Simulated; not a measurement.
# Cr3B7BrO13: the cost of one run


5 further runs of the same task are left out: 1 that didn't finish, 4 set aside as unsound or not needed.

**1. The structure to begin with**

It takes space group F-43c (No. 219, cubic). The conventional cell has a = 12.134 Å, b = 12.134 Å, c = 12.134 Å, α = 90.00°, β = 90.00°, γ = 90.00°. Cr (site symmetry -4) has 4 O at 2.06 Å as nearest neighbours. Around B (site symmetry 3) lie 3 O at 1.44 Å. B (site symmetry -4) has 4 O at 1.47 Å as nearest neighbours. Br (site symmetry 23) has 6 Cr at 3.03 Å as nearest neighbours. O (site symmetry 23) is surrounded by 4 B at 1.68 Å. Around O (site symmetry 1) lie 2 B at 1.44 to 1.47 Å and 1 Cr at 2.06 Å.

Structure file:

```cif
data_structure
_symmetry_space_group_name_H-M 'P 1'
_symmetry_Int_Tables_number 1
_cell_length_a 8.5800
_cell_length_b 8.5800
_cell_length_c 8.5800
_cell_angle_alpha 60.000
_cell_angle_beta 60.000
_cell_angle_gamma 60.000
_cell_volume 446.63
loop_
_atom_site_label
_atom_site_type_symbol
_atom_site_fract_x
_atom_site_fract_y
_atom_site_fract_z
_atom_site_occupancy
Cr1 Cr 0.50000 0.00000 0.00000 1
Cr2 Cr 0.00000 0.50000 0.00000 1
Cr3 Cr 0.00000 0.50000 0.50000 1
Cr4 Cr 0.50000 0.00000 0.50000 1
Cr5 Cr 0.00000 0.00000 0.50000 1
Cr6 Cr 0.50000 0.50000 0.00000 1
B1 B 0.07970 0.07970 0.07970 1
B2 B 0.26090 0.57970 0.57970 1
B3 B 0.07970 0.07970 0.76090 1
B4 B 0.57970 0.26090 0.57970 1
B5 B 0.76090 0.07970 0.07970 1
B6 B 0.57970 0.57970 0.57970 1
B7 B 0.07970 0.76090 0.07970 1
B8 B 0.57970 0.57970 0.26090 1
B9 B 0.75000 0.25000 0.25000 1
B10 B 0.25000 0.75000 0.25000 1
B11 B 0.25000 0.75000 0.75000 1
B12 B 0.75000 0.25000 0.75000 1
B13 B 0.25000 0.25000 0.75000 1
B14 B 0.75000 0.75000 0.25000 1
Br1 Br 0.25000 0.25000 0.25000 1
Br2 Br 0.75000 0.75000 0.75000 1
O1 O 0.00000 0.00000 0.00000 1
O2 O 0.50000 0.50000 0.50000 1
O3 O 0.25770 0.10190 0.93610 1
O4 O 0.20430 0.43610 0.75770 1
O5 O 0.10190 0.25770 0.70430 1
O6 O 0.43610 0.20430 0.60190 1
O7 O 0.70430 0.93610 0.10190 1
O8 O 0.60190 0.75770 0.43610 1
O9 O 0.93610 0.70430 0.25770 1
O10 O 0.75770 0.60190 0.20430 1
O11 O 0.93610 0.25770 0.10190 1
O12 O 0.75770 0.20430 0.43610 1
O13 O 0.70430 0.10190 0.25770 1
O14 O 0.60190 0.43610 0.20430 1
O15 O 0.10190 0.70430 0.93610 1
O16 O 0.43610 0.60190 0.75770 1
O17 O 0.25770 0.93610 0.70430 1
O18 O 0.20430 0.75770 0.60190 1
O19 O 0.20430 0.60190 0.43610 1
O20 O 0.10190 0.93610 0.25770 1
O21 O 0.43610 0.75770 0.20430 1
O22 O 0.25770 0.70430 0.10190 1
O23 O 0.75770 0.43610 0.60190 1
O24 O 0.70430 0.25770 0.93610 1
O25 O 0.60190 0.20430 0.75770 1
O26 O 0.93610 0.10190 0.70430 1
```

**2. A run**

input.yaml reads:

```yaml
crystal:
  lattice:
    - [0.0, 6.067, 6.067]
    - [6.067, 0.0, 6.067]
    - [6.067, 6.067, 0.0]
  atoms:
    - { symbol: Cr, position: [0.5, 0.0, 0.0], spin: 4.0 }
    - { symbol: Cr, position: [0.0, 0.5, 0.0], spin: 4.0 }
    - { symbol: Cr, position: [0.0, 0.5, 0.5], spin: 4.0 }
    - { symbol: Cr, position: [0.5, 0.0, 0.5], spin: 4.0 }
    - { symbol: Cr, position: [0.0, 0.0, 0.5], spin: 4.0 }
    - { symbol: Cr, position: [0.5, 0.5, 0.0], spin: 4.0 }
    - { symbol: B, position: [0.0797, 0.0797, 0.0797] }
    - { symbol: B, position: [0.2609, 0.5797, 0.5797] }
    - { symbol: B, position: [0.0797, 0.0797, 0.7609] }
    - { symbol: B, position: [0.5797, 0.2609, 0.5797] }
    - { symbol: B, position: [0.7609, 0.0797, 0.0797] }
    - { symbol: B, position: [0.5797, 0.5797, 0.5797] }
    - { symbol: B, position: [0.0797, 0.7609, 0.0797] }
    - { symbol: B, position: [0.5797, 0.5797, 0.2609] }
    - { symbol: B, position: [0.75, 0.25, 0.25] }
    - { symbol: B, position: [0.25, 0.75, 0.25] }
    - { symbol: B, position: [0.25, 0.75, 0.75] }
    - { symbol: B, position: [0.75, 0.25, 0.75] }
    - { symbol: B, position: [0.25, 0.25, 0.75] }
    - { symbol: B, position: [0.75, 0.75, 0.25] }
    - { symbol: Br, position: [0.25, 0.25, 0.25] }
    - { symbol: Br, position: [0.75, 0.75, 0.75] }
    - { symbol: O, position: [0.0, 0.0, 0.0] }
    - { symbol: O, position: [0.5, 0.5, 0.5] }
    - { symbol: O, position: [0.2577, 0.1019, 0.9361] }
    - { symbol: O, position: [0.2043, 0.4361, 0.7577] }
    - { symbol: O, position: [0.1019, 0.2577, 0.7043] }
    - { symbol: O, position: [0.4361, 0.2043, 0.6019] }
    - { symbol: O, position: [0.7043, 0.9361, 0.1019] }
    - { symbol: O, position: [0.6019, 0.7577, 0.4361] }
    - { symbol: O, position: [0.9361, 0.7043, 0.2577] }
    - { symbol: O, position: [0.7577, 0.6019, 0.2043] }
    - { symbol: O, position: [0.9361, 0.2577, 0.1019] }
    - { symbol: O, position: [0.7577, 0.2043, 0.4361] }
    - { symbol: O, position: [0.7043, 0.1019, 0.2577] }
    - { symbol: O, position: [0.6019, 0.4361, 0.2043] }
    - { symbol: O, position: [0.1019, 0.7043, 0.9361] }
    - { symbol: O, position: [0.4361, 0.6019, 0.7577] }
    - { symbol: O, position: [0.2577, 0.9361, 0.7043] }
    - { symbol: O, position: [0.2043, 0.7577, 0.6019] }
    - { symbol: O, position: [0.2043, 0.6019, 0.4361] }
    - { symbol: O, position: [0.1019, 0.9361, 0.2577] }
    - { symbol: O, position: [0.4361, 0.7577, 0.2043] }
    - { symbol: O, position: [0.2577, 0.7043, 0.1019] }
    - { symbol: O, position: [0.7577, 0.4361, 0.6019] }
    - { symbol: O, position: [0.7043, 0.2577, 0.9361] }
    - { symbol: O, position: [0.6019, 0.2043, 0.7577] }
    - { symbol: O, position: [0.9361, 0.1019, 0.7043] }
magnetization:
  spin_polarized: true
kpoints:
  mp_grid: { grid: [3, 3, 3] }
scf:
  occupations: { method: fermi_dirac, width: 0.02 }
hamiltonian:
  xc: pbe
  pseudopotentials: { kind: paw }
output:
  forces: true
  stress: true
  populations: true
  efg:
    quadrupole_moments_barn: { Cr: -0.15, B: 0.04059, Br: 0.2579, O: -0.02558 }
    contact_densities: true
```

Launch:

```sh
dft run input.yaml --threads 4 --pin off --max-ram 8192MiB --backend cpu --events-out ev --progress --plain --runs-dir out
```

Q: Estimate wall time and peak memory on 4 threads of Intel Xeon Platinum 8259CL at 2.50GHz (Skylake/Cascade Lake), shared host.

About 67 s, with a peak of 2.3 GiB.
